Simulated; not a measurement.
# GaSb3 (Fm-3m): equation of state

How stiff is GaSb3 in PBEsol, and what volume does it want? The cell is scaled to several volumes.

Program: an electronic-structure code. These are calculated values, not measurements. Logs are shortened: lines on timing, memory, paths and dates and some standing lists are left out, and cuts for length are marked.

### Step 1. The crystal as given

It takes space group Fm-3m (No. 225, cubic). Conventional cell: a = 7.461 Å, b = 7.461 Å, c = 7.461 Å, α = 90.00°, β = 90.00°, γ = 90.00°. Around Sb (site symmetry m-3m) lie 8 Sb at 3.23 Å. Sb (site symmetry -43m) is surrounded by 4 Sb at 3.23 Å and 4 Ga at 3.23 Å. Ga (site symmetry m-3m) has 8 Sb at 3.23 Å as nearest neighbours.

The cell comes from a database or a generator and needn't be the stable form of this composition.

### Step 2. Single point, PBEsol, 24.40 Å³/atom (volume scaled by 0.94)

input.yaml

```yaml
crystal:
  lattice:
    - [0.0, 3.6544390392, 3.6544390392]
    - [3.6544390392, 0.0, 3.6544390392]
    - [3.6544390392, 3.6544390392, 0.0]
  atoms:
    - { symbol: Sb, position: [0.5, 0.5, 0.5] }
    - { symbol: Sb, position: [0.75, 0.75, 0.75] }
    - { symbol: Sb, position: [0.25, 0.25, 0.25] }
    - { symbol: Ga, position: [0.0, 0.0, 0.0] }
hamiltonian:
  xc: pbesol
  pseudopotentials: { kind: paw }
kpoints:
  mp_grid: { grid: [6, 6, 6] }
scf:
  occupations: { method: fermi_dirac, width: 0.05 }
output:
  forces: true
  stress: true
  eigenvalues: true
```

Potentials or basis: built-in PAW.

Command:

```console
$ dft run input.yaml --threads 2 --pin off --max-ram 5632MiB --backend cpu --events-out ev --progress --plain --runs-dir out
```

Output:

```text
Warning: RAYON_NUM_THREADS=2 ignored (pool sized by the plan → 2); use --threads N
Engine: dft, aarch64-unknown-linux-gnu
Pseudopotentials: kind: paw
Pseudopotential: Sb, paw, valence charge 15, recommended cutoff 420 eV (normal), Sb.paw
Pseudopotential: Ga, paw, valence charge 13, recommended cutoff 420 eV (normal), Ga.paw
Functional definition: PBEsol
  exchange = pbesol_x
  correlation = pbesol_c
Crystal: 4 atoms, lattice volume = 97.610 Å³
Basis set: ecut = 420 eV, 1917 PW (Γ), exchange–correlation on 72×72×72 points (8 copies of the dense FFT grid, shifted against one another)
Bands: 35, of which v1, the nominal top of the filled ones, is band 29 counted from 1 (28 counted from 0)
Symmetry: 48 space group operations
Space group: Fm-3m (ITA 225), of the structure as read, at distance tolerance 4.6e-5 Å
k-points: 16 of 216
Non-local potential: Sb, projectors of the file, l = 0: 2, l = 1: 2, l = 2: 2, l = 3: 2
Non-local potential: Ga, projectors of the file, l = 0: 2, l = 1: 2, l = 2: 3, l = 3: 1
PAW form: soft (Blöchl's): semilocal exchange-correlation on the pseudo side does not see the compensation charge
PAW frozen core: Sb, regenerated for the run's functional, and the local potential with it (the file was generated under x = pbe(κ = 0.804, μ = 0.2195149727645171), c = pbe(β = 0.06672455060314922))
PAW frozen core: Ga, regenerated for the run's functional, and the local potential with it (the file was generated under x = pbe(κ = 0.804, μ = 0.2195149727645171), c = pbe(β = 0.06672455060314922))
PAW one-centre angular grid: Sb, 590 points (default); XC on 64 Gauss nodes
PAW one-centre angular grid: Ga, 590 points (default); XC on 64 Gauss nodes
Initial density: superposition of atomic densities (neutral atoms: chi_scale 0, normalization atom), corrected by the library's trained network
Initial wavefunctions: pseudopotential atomic-orbital guess
Functional: x = pbesol(κ = 0.804, μ = 0.12345679012345678), c = pbesol(β = 0.046)
SCF iter   1: F=—  HF=-22966.724864 eV  |F-HF|=—  |Δ(HF+E_count)|=         —  Δρ=3.01e-3  dr2=1.59e-2  ethr=1.77e-3  ⟨swp⟩=8.9  Hψ=2439  notcnv=0
preconditioner: auto → Kerker (q_TF=auto, 2.502 Å⁻¹)  [metal: Δε(μ)=0.087 eV  Ē_g=11.183 eV  σ=0.050 eV  W_gap=0.40  n_scr=26 (ndim 8)  ℏωp=19.9 eV  f_vac=0.000  D(μ)=4.07/eV (n_scr^D=26)]
SCF iter   2: F=—  HF=-22966.717350 eV  |F-HF|=—  |Δ(HF+E_count)|=   7.51e-3  Δρ=1.94e-3  dr2=5.17e-3  ethr=2.74e-5  ⟨swp⟩=2.0  Hψ=866  notcnv=0  defer=1
SCF iter   3: F=—  HF=-22966.715808 eV  |F-HF|=—  |Δ(HF+E_count)|=   1.54e-3  Δρ=7.20e-4  dr2=8.73e-4  ethr=8.91e-6  ⟨swp⟩=2.7  Hψ=1036  notcnv=0  defer=1
SCF iter   4: F=—  HF=-22966.715375 eV  |F-HF|=—  |Δ(HF+E_count)|=   4.34e-4  Δρ=2.77e-4  dr2=6.42e-5  ethr=1.51e-6  ⟨swp⟩=2.0  Hψ=781  notcnv=0  defer=1
SCF iter   5: F=—  HF=-22966.715365 eV  |F-HF|=—  |Δ(HF+E_count)|=   9.59e-6  Δρ=1.77e-4  dr2=2.04e-5  ethr=1.11e-7  ⟨swp⟩=2.0  Hψ=1028  notcnv=0  defer=1
SCF iter   6: F=—  HF=-22966.715348 eV  |F-HF|=—  |Δ(HF+E_count)|=   1.68e-5  Δρ=4.36e-5  dr2=2.03e-6  ethr=3.52e-8  ⟨swp⟩=2.0  Hψ=1022  notcnv=0  defer=1
SCF iter   7: F=—  HF=-22966.715348 eV  |F-HF|=—  |Δ(HF+E_count)|=   7.09e-7  Δρ=1.70e-5  dr2=1.49e-7  ethr=3.49e-9  ⟨swp⟩=2.0  Hψ=1024  notcnv=0  defer=1
SCF iter   8: F=-22966.715347 eV  HF=-22966.715347 eV  |F-HF|=7.64e-11  |Δ(HF+E_count)|=   1.11e-7  Δρ=1.70e-6  dr2=2.30e-9  ethr=1.72e-10  ⟨swp⟩=7.0  Hψ=2103  notcnv=0
SCF 1 converged in 8 iterations: F = -22966.715347 eV  dr2 = 2.30e-9
SCF converged after 8 iterations
Free energy (F): -22966.715347 eV
Harris-Foulkes:  -22966.715347 eV  (|F-HF|=7.64e-11)
Internal energy: -22966.680815 eV  (E = F + TS)
E sigma→0 (E₀):  -22966.698081 eV
Entropy (-TS):   -0.034532 eV (-8.633 meV/atom)
Fermi energy:    11.606404 eV
--- Per-component energies (eV) ---
  E_band       = -451.780074
  E_kinetic    = 737.346210
  E_local      = -6037.988929  (includes V_loc(G=0)·N_el)
  E_nonlocal   = 1514.299588
  E_hartree    = 2784.112346
  E_xc         = -482.425279
  E_vxc        = -349.510523  (∫ρ·V_xc dr)
  E_paw        = -15443.130489  (= ΣΔE_a)
  E_vpaw       = -1884.152270  (= ΣTr[D̂ρ^β])
  E_aug_tail   = -0.000133  (compensation charges beyond the density's cutoff)
  E_ewald      = -6040.752678
  E_core_change = 1.858549  (= ΣΔE_core)
  E_smearing   = -0.034532  (= −TS)
  E_closure    = 0.000000  (closes the sum)
  Σ components = -22966.715347   (vs F -22966.715347, Δ=0.00e0)
--- Forces (eV/Å), atoms counted from 1 ---
  atom   1  Sb     0.00000000    -0.00000000    -0.00000000
  atom   2  Sb     0.00000000     0.00000000     0.00000000
  atom   3  Sb     0.00000000    -0.00000000    -0.00000000
  atom   4  Ga     0.00000000    -0.00000000     0.00000000
  max |Σ_I F_I| component: 1.62e-17 eV/Å
--- Stress (GPa, compression-positive) ---
       -0.415230      -0.000000      -0.000000
       -0.000000      -0.415230      -0.000000
       -0.000000       0.000000      -0.415230
  P = ⅓ Tr σ = -0.4152 GPa (-4.152 kbar)
--- Band table (eV; the first three rows and the last of 16) ---
  k-point 0: bands = ["-17.8228", "-17.8228", "-17.8228", "-17.8128", "-17.8128", "-17.6171", "-17.6171", "-17.6148", "-17.6148", "-17.6148", "-17.5847", "-17.5847", "-17.5847", "-17.5778", "-17.5778", "-3.3938", "-3.3938", "-3.3938", "-3.3783", "-3.3783", "-1.4439", "3.9046", "4.9915", "8.5674", "8.7312", "8.7312", "8.7312", "8.9096", "8.9096", "8.9096", "10.6624", "10.6624", "10.6624", "14.8640", "14.8640"]
  k-point 1: bands = ["-17.8240", "-17.8240", "-17.8221", "-17.8116", "-17.8116", "-17.6158", "-17.6158", "-17.6121", "-17.6121", "-17.6106", "-17.5896", "-17.5859", "-17.5859", "-17.5801", "-17.5801", "-3.3955", "-3.3930", "-3.3930", "-3.3786", "-3.3786", "-1.2169", "3.5052", "4.5072", "7.5489", "8.1196", "8.1196", "8.2583", "9.3882", "9.3882", "10.7664", "10.7664", "10.9984", "12.3097", "15.7739", "15.7739"]
  k-point 2: bands = ["-17.8265", "-17.8265", "-17.8202", "-17.8092", "-17.8092", "-17.6100", "-17.6100", "-17.6077", "-17.6077", "-17.6025", "-17.5998", "-17.5907", "-17.5907", "-17.5848", "-17.5848", "-3.3993", "-3.3917", "-3.3917", "-3.3790", "-3.3790", "-0.5527", "2.2068", "4.0366", "6.5945", "7.7723", "7.7723", "8.9489", "8.9489", "9.3748", "12.0667", "12.0667", "13.6104", "13.8316", "15.5271", "16.2764"]
  k-point 15: bands = ["-17.8301", "-17.8266", "-17.8186", "-17.8083", "-17.8059", "-17.6179", "-17.6118", "-17.6097", "-17.6075", "-17.5997", "-17.5986", "-17.5923", "-17.5880", "-17.5837", "-17.5806", "-3.4012", "-3.3925", "-3.3877", "-3.3839", "-3.3783", "1.3379", "1.3939", "2.1143", "4.2861", "7.1993", "7.6808", "9.7204", "10.2896", "12.8379", "13.3784", "13.6287", "13.7973", "14.7239", "15.3469", "15.9190"]
```

It took 2.2 s on 2 threads of Arm Neoverse V1, shared host; peak memory 0.38 GiB.

Results:

```yaml
Free_energy: -22966.7153 eV
Pressure: -0.4 GPa
Band_gap_on_the_k_mesh: none (metal or under the smearing width)
```

Caveat: the PAW data sets come from PBE, with cores solved anew for the run's functional, which leaves a small shift of forces and pressure.

### Step 3. Single point, PBEsol, 24.92 Å³/atom (volume scaled by 0.96)

input.yaml: that of step 2 with these lines changed.

```diff
@@ -2,5 +2,5 @@
   lattice:
-    - [0.0, 3.6544390392, 3.6544390392]
-    - [3.6544390392, 0.0, 3.6544390392]
-    - [3.6544390392, 3.6544390392, 0.0]
+    - [0.0, 3.6801753734, 3.6801753734]
+    - [3.6801753734, 0.0, 3.6801753734]
+    - [3.6801753734, 3.6801753734, 0.0]
   atoms:
```

Potentials or basis: built-in PAW.

Command:

```console
$ dft run input.yaml --threads 2 --pin off --max-ram 5632MiB --backend cpu --events-out ev --progress --plain --runs-dir out
```

It took 2.2 s on 2 threads of Arm Neoverse V1, shared host; peak memory 0.39 GiB.

Results (log left out):

| Item | Value |
| --- | --- |
| Free energy | -22966.7023 eV |
| Pressure | -1.6 GPa |
| Band gap on the k mesh | none (metal or under the smearing width) |

Caveat: the PAW data sets come from PBE, with cores solved anew for the run's functional, which leaves a small shift of forces and pressure.

### Step 4. Single point, PBEsol, 25.44 Å³/atom (volume scaled by 0.98)

input.yaml: that of step 3 with these lines changed.

```diff
@@ -2,5 +2,5 @@
   lattice:
-    - [0.0, 3.6801753734, 3.6801753734]
-    - [3.6801753734, 0.0, 3.6801753734]
-    - [3.6801753734, 3.6801753734, 0.0]
+    - [0.0, 3.7055566952, 3.7055566952]
+    - [3.7055566952, 0.0, 3.7055566952]
+    - [3.7055566952, 3.7055566952, 0.0]
   atoms:
@@ -21 +21,5 @@
   eigenvalues: true
+  write_density: true
+  write_potential: true
+  elf: true
+  volumetric_format: npy
```

Command:

```console
$ dft run input.yaml --threads 2 --pin off --max-ram 5632MiB --backend cpu --events-out ev --progress --plain --runs-dir out
```

Run time: 3 s. Hardware: 2 threads of Arm Neoverse V1, shared host; peak memory 0.39 GiB.

It converged, with:

```yaml
Free_energy: -22966.6754 eV
Pressure: -2.6 GPa
Band_gap_on_the_k_mesh: none (metal or under the smearing width)
```

Caveat: the PAW data sets come from PBE, with cores solved anew for the run's functional, which leaves a small shift of forces and pressure.

### Step 5. Single point, PBEsol, 25.96 Å³/atom

input.yaml: that of step 4 with these lines changed.

```diff
@@ -2,5 +2,5 @@
   lattice:
-    - [0.0, 3.7055566952, 3.7055566952]
-    - [3.7055566952, 0.0, 3.7055566952]
-    - [3.7055566952, 3.7055566952, 0.0]
+    - [0.0, 3.730595, 3.730595]
+    - [3.730595, 0.0, 3.730595]
+    - [3.730595, 3.730595, 0.0]
   atoms:
@@ -21,5 +21 @@
   eigenvalues: true
-  write_density: true
-  write_potential: true
-  elf: true
-  volumetric_format: npy
```

Command:

```console
$ dft run input.yaml --threads 2 --pin off --max-ram 5632MiB --backend cpu --events-out ev --progress --plain --runs-dir out
```

It took 2.4 s on 2 threads of Arm Neoverse V1, shared host; peak memory 0.39 GiB.

Results (log left out):

| Property | Result |
| --- | --- |
| Free energy | -22966.6364 eV |
| Pressure | -3.4 GPa |
| Band gap on the k mesh | none (metal or under the smearing width) |

Caveat: the PAW data sets come from PBE, with cores solved anew for the run's functional, which leaves a small shift of forces and pressure.

### Step 6. Single point, PBEsol, 26.48 Å³/atom (volume scaled by 1.02)

input.yaml: that of step 5 with these lines changed.

```diff
@@ -2,5 +2,5 @@
   lattice:
-    - [0.0, 3.730595, 3.730595]
-    - [3.730595, 0.0, 3.730595]
-    - [3.730595, 3.730595, 0.0]
+    - [0.0, 3.7553016472, 3.7553016472]
+    - [3.7553016472, 0.0, 3.7553016472]
+    - [3.7553016472, 3.7553016472, 0.0]
   atoms:
```

Potentials or basis: built-in PAW.

Command:

```console
$ dft run input.yaml --threads 2 --pin off --max-ram 5632MiB --backend cpu --events-out ev --progress --plain --runs-dir out
```

Wall time 2.4 s (2 threads of Arm Neoverse V1, shared host); peak memory 0.39 GiB.

Results (log left out):

* Free energy: -22966.5865 eV
* Pressure: -4.2 GPa
* Band gap on the k mesh: none (metal or under the smearing width)

Caveat: the PAW data sets come from PBE, with cores solved anew for the run's functional, which leaves a small shift of forces and pressure.

### Step 7. Single point, PBEsol, 27.00 Å³/atom (volume scaled by 1.04)

input.yaml: that of step 6 with these lines changed.

```diff
@@ -2,5 +2,5 @@
   lattice:
-    - [0.0, 3.7553016472, 3.7553016472]
-    - [3.7553016472, 0.0, 3.7553016472]
-    - [3.7553016472, 3.7553016472, 0.0]
+    - [0.0, 3.7796874061, 3.7796874061]
+    - [3.7796874061, 0.0, 3.7796874061]
+    - [3.7796874061, 3.7796874061, 0.0]
   atoms:
```

Command:

```console
$ dft run input.yaml --threads 2 --pin off --max-ram 5632MiB --backend cpu --events-out ev --progress --plain --runs-dir out
```

Run time: 2.9 s. Hardware: 2 threads of Arm Neoverse V1, shared host; peak memory 0.39 GiB.

It converged, with:

| Property | Result |
| --- | --- |
| Free energy | -22966.5267 eV |
| Pressure | -5.0 GPa |
| Band gap on the k mesh | none (metal or under the smearing width) |

Caveat: the PAW data sets come from PBE, with cores solved anew for the run's functional, which leaves a small shift of forces and pressure.

### Step 8. Single point, PBEsol, 27.52 Å³/atom (volume scaled by 1.06)

input.yaml: that of step 7 with these lines changed.

```diff
@@ -2,5 +2,5 @@
   lattice:
-    - [0.0, 3.7796874061, 3.7796874061]
-    - [3.7796874061, 0.0, 3.7796874061]
-    - [3.7796874061, 3.7796874061, 0.0]
+    - [0.0, 3.8037624973, 3.8037624973]
+    - [3.8037624973, 0.0, 3.8037624973]
+    - [3.8037624973, 3.8037624973, 0.0]
   atoms:
@@ -21 +21,5 @@
   eigenvalues: true
+  write_density: true
+  write_potential: true
+  elf: true
+  volumetric_format: npy
```

Potentials or basis: built-in PAW.

Command:

```console
$ dft run input.yaml --threads 2 --pin off --max-ram 5632MiB --backend cpu --events-out ev --progress --plain --runs-dir out
```

Output:

```text
Warning: RAYON_NUM_THREADS=2 ignored (pool sized by the plan → 2); use --threads N
[... 7 set-up lines as earlier in the session ...]
Crystal: 4 atoms, lattice volume = 110.070 Å³
Basis set: ecut = 420 eV, 2109 PW (Γ), exchange–correlation on 72×72×72 points (8 copies of the dense FFT grid, shifted against one another)
Bands: 35, of which v1, the nominal top of the filled ones, is band 29 counted from 1 (28 counted from 0)
[... 1 set-up line as earlier in the session ...]
Space group: Fm-3m (ITA 225), of the structure as read, at distance tolerance 4.8e-5 Å
k-points: 16 of 216
[... 10 set-up lines as earlier in the session ...]
SCF iter   1: F=—  HF=-22966.465741 eV  |F-HF|=—  |Δ(HF+E_count)|=         —  Δρ=2.80e-3  dr2=1.37e-2  ethr=1.77e-3  ⟨swp⟩=9.1  Hψ=2435  notcnv=0
preconditioner: auto → Kerker (q_TF=auto, 2.452 Å⁻¹)  [metal: Δε(μ)=0.050 eV  Ē_g=10.701 eV  σ=0.050 eV  W_gap=0.24  n_scr=26 (ndim 8)  ℏωp=18.7 eV  f_vac=0.000  D(μ)=3.83/eV (n_scr^D=26)]
SCF iter   2: F=—  HF=-22966.459097 eV  |F-HF|=—  |Δ(HF+E_count)|=   6.64e-3  Δρ=1.58e-3  dr2=3.92e-3  ethr=2.36e-5  ⟨swp⟩=2.0  Hψ=892  notcnv=0  defer=1
SCF iter   3: F=—  HF=-22966.457975 eV  |F-HF|=—  |Δ(HF+E_count)|=   1.12e-3  Δρ=5.10e-4  dr2=5.02e-4  ethr=6.75e-6  ⟨swp⟩=2.6  Hψ=1025  notcnv=0  defer=1
SCF iter   4: F=—  HF=-22966.457735 eV  |F-HF|=—  |Δ(HF+E_count)|=   2.40e-4  Δρ=1.72e-4  dr2=3.89e-5  ethr=8.66e-7  ⟨swp⟩=2.0  Hψ=781  notcnv=0  defer=1
SCF iter   5: F=—  HF=-22966.457722 eV  |F-HF|=—  |Δ(HF+E_count)|=   1.24e-5  Δρ=6.70e-5  dr2=5.26e-6  ethr=6.70e-8  ⟨swp⟩=2.1  Hψ=1026  notcnv=0  defer=1
SCF iter   6: F=—  HF=-22966.457719 eV  |F-HF|=—  |Δ(HF+E_count)|=   3.23e-6  Δρ=2.42e-5  dr2=8.97e-7  ethr=9.06e-9  ⟨swp⟩=2.0  Hψ=1024  notcnv=0  defer=1
SCF iter   7: F=-22966.457719 eV  HF=-22966.457719 eV  |F-HF|=1.65e-8  |Δ(HF+E_count)|=   1.18e-7  Δρ=5.17e-6  dr2=1.95e-8  ethr=1.72e-10  ⟨swp⟩=8.5  Hψ=3806  notcnv=0
SCF 1 converged in 7 iterations: F = -22966.457719 eV  dr2 = 1.95e-8
SCF converged after 7 iterations
Free energy (F): -22966.457719 eV
Harris-Foulkes:  -22966.457719 eV  (|F-HF|=1.65e-8)
Internal energy: -22966.425458 eV  (E = F + TS)
E sigma→0 (E₀):  -22966.441588 eV
Entropy (-TS):   -0.032261 eV (-8.065 meV/atom)
Fermi energy:    9.781976 eV
--- Per-component energies (eV) ---
  E_band       = -548.643136
  E_kinetic    = 730.886820
  E_local      = -6409.518564  (includes V_loc(G=0)·N_el)
  E_nonlocal   = 1512.590950
  E_hartree    = 2921.994975
  E_xc         = -479.059881
  E_vxc        = -344.987349  (∫ρ·V_xc dr)
  E_paw        = -15441.565990  (= ΣΔE_a)
  E_vpaw       = -1881.601100  (= ΣTr[D̂ρ^β])
  E_aug_tail   = -0.000123  (compensation charges beyond the density's cutoff)
  E_ewald      = -5803.612194
  E_core_change = 1.858549  (= ΣΔE_core)
  E_smearing   = -0.032261  (= −TS)
  E_closure    = -0.000000  (closes the sum)
  Σ components = -22966.457719   (vs F -22966.457719, Δ=0.00e0)
--- Forces (eV/Å), atoms counted from 1 ---
  atom   1  Sb     0.00000000    -0.00000000    -0.00000000
  atom   2  Sb     0.00000000     0.00000000     0.00000000
  atom   3  Sb    -0.00000000     0.00000000    -0.00000000
  atom   4  Ga     0.00000000     0.00000000    -0.00000000
  max |Σ_I F_I| component: 1.27e-17 eV/Å
--- Stress (GPa, compression-positive) ---
       -5.651710       0.000000      -0.000000
        0.000000      -5.651710       0.000000
        0.000000      -0.000000      -5.651710
  P = ⅓ Tr σ = -5.6517 GPa (-56.517 kbar)
--- Band table (eV; the first three rows and the last of 16) ---
  k-point 0: bands = ["-19.5681", "-19.5681", "-19.5681", "-19.5643", "-19.5643", "-19.3540", "-19.3540", "-19.3506", "-19.3506", "-19.3506", "-19.3348", "-19.3348", "-19.3348", "-19.3279", "-19.3279", "-5.1462", "-5.1462", "-5.1462", "-5.1363", "-5.1363", "-2.3629", "1.9959", "2.9337", "6.3536", "7.3096", "7.3096", "7.3096", "7.4491", "7.4491", "7.4491", "9.0871", "9.0871", "9.0871", "13.2274", "13.2274"]
  k-point 1: bands = ["-19.5686", "-19.5686", "-19.5677", "-19.5639", "-19.5639", "-19.3526", "-19.3526", "-19.3493", "-19.3493", "-19.3485", "-19.3374", "-19.3355", "-19.3355", "-19.3297", "-19.3297", "-5.1470", "-5.1458", "-5.1458", "-5.1364", "-5.1364", "-2.1630", "1.7234", "2.5814", "5.6896", "6.6948", "6.7591", "6.7591", "7.8722", "7.8722", "9.1743", "9.2135", "9.2135", "10.4782", "14.0278", "14.0278"]
  k-point 2: bands = ["-19.5696", "-19.5696", "-19.5668", "-19.5630", "-19.5630", "-19.3484", "-19.3484", "-19.3468", "-19.3468", "-19.3443", "-19.3426", "-19.3372", "-19.3372", "-19.3343", "-19.3343", "-5.1490", "-5.1450", "-5.1450", "-5.1366", "-5.1366", "-1.5841", "0.7752", "2.1604", "4.8349", "6.4410", "6.4410", "7.5242", "7.5242", "7.5889", "10.3527", "10.3527", "11.3409", "11.5902", "13.4286", "14.0628"]
  k-point 15: bands = ["-19.5712", "-19.5696", "-19.5661", "-19.5627", "-19.5618", "-19.3527", "-19.3492", "-19.3478", "-19.3466", "-19.3425", "-19.3419", "-19.3382", "-19.3363", "-19.3338", "-19.3316", "-5.1501", "-5.1454", "-5.1429", "-5.1388", "-5.1362", "0.0405", "0.0613", "0.6537", "3.0963", "5.8298", "6.2094", "7.9812", "8.4772", "10.8493", "11.2964", "11.6155", "11.6568", "12.4938", "13.2490", "13.7895"]
```

v_z.tsv:

```text
# z_ang	v_es[eV]	v_tot[eV]
# format = dft-planar-average/11
# xc	pbesol
# density_cutoff_ev	1680
# datasets	Sb=:simpson_from_first_knot:soft:shift=-1269804	Ga=:simpson_from_first_knot:soft:shift=-1252651
# lattice	0.000000000	3.803762497	3.803762497
# lattice	3.803762497	0.000000000	3.803762497
# lattice	3.803762497	3.803762497	0.000000000
# sites	4
# site	51	3.803762497	3.803762497	3.803762497
# site	51	5.705643746	5.705643746	5.705643746
# site	51	1.901881249	1.901881249	1.901881249
# site	31	0.000000000	0.000000000	0.000000000
0.000000	7.215527e0	-2.431374e0
0.149426	7.099338e0	-2.554114e0
0.298852	6.822548e0	-2.847308e0
0.448278	6.519758e0	-3.179796e0
0.597704	6.298915e0	-3.446631e0
0.747130	6.217753e0	-3.579446e0
[... 28 lines left out ...]
5.080481	6.822548e0	-2.847308e0
5.229907	7.099338e0	-2.554114e0
```

Wall time 3 s (2 threads of Arm Neoverse V1, shared host); peak memory 0.4 GiB.

What came out:

```yaml
Free_energy: -22966.4577 eV
Pressure: -5.7 GPa
Band_gap_on_the_k_mesh: none (metal or under the smearing width)
```

Caveat: the PAW data sets come from PBE, with cores solved anew for the run's functional, which leaves a small shift of forces and pressure.

### Step 9. Equation of state, PBEsol

Potentials or basis: built-in PAW.

No new run: the results of the series are fitted here.

What came out:

* Equilibrium volume: 24.20 Å³/atom (rough: see the caveat)
* Bulk modulus: 56 GPa (rough)

Energy against volume, from the lowest point:
| volume (Å³/atom) | energy (meV/atom) |
| --- | --- |
| 24.402 | 0.00 |
| 24.922 | 3.26 |
| 25.441 | 9.99 |
| 25.960 | 19.74 |
| 26.479 | 32.21 |
| 26.998 | 47.17 |
| 27.518 | 64.41 |

Caveat: the minimum lies near or beyond the end of the volumes run. The run has no spin-orbit coupling, so splittings on Sb are missing.
